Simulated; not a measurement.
## MoPd: equation of state with r2SCAN

Crystal: MoPd.

```
Pd Mo
1.0
     1.38767    0.80117    4.64477
    -1.38767    0.80117    4.64477
     0.00000   -1.60234    4.64477
Pd Mo
1 1
Direct
  0.50000 0.50000 0.50000
  0.00000 0.00000 0.00000
```

The cell comes from a database or a generator and needn't be the stable form of this composition.

```json
{
  "Program": "unnamed code",
  "Task": "equation of state",
  "Functional": "r2SCAN",
  "Potentials or basis": "all-electron LAPW, scalar-relativistic",
  "Basis error allowed": "0.001 eV/atom",
  "k mesh": "11 × 11 × 11",
  "Occupations": "fermi-dirac, width 0.05 eV",
  "Spin": "no spin polarisation"
}
```

```json
{
  "Equilibrium volume": "15.11 Å³/atom",
  "Bulk modulus at fixed shape and positions": "237 GPa",
  "Pressure derivative of the bulk modulus": "4.8"
}
```

Energy against volume, from the lowest point:
| volume (Å³/atom) | energy (meV/atom) |
| --- | --- |
| 14.562 | 15.60 |
| 14.872 | 2.64 |
| 15.182 | 0.00 |
| 15.492 | 6.51 |
| 15.801 | 21.19 |
| 16.111 | 43.12 |
| 16.421 | 71.45 |


Caveat: the cell was scaled at fixed shape and fractional positions, which overstates the stiffness of a crystal with free parameters, most of all of layers and chains.

A run of the r2SCAN equation of state behind this (2 atoms in its input) took 9.1 min (wall time) on one thread of Arm Neoverse V1. The host was shared, and the program was a development build.
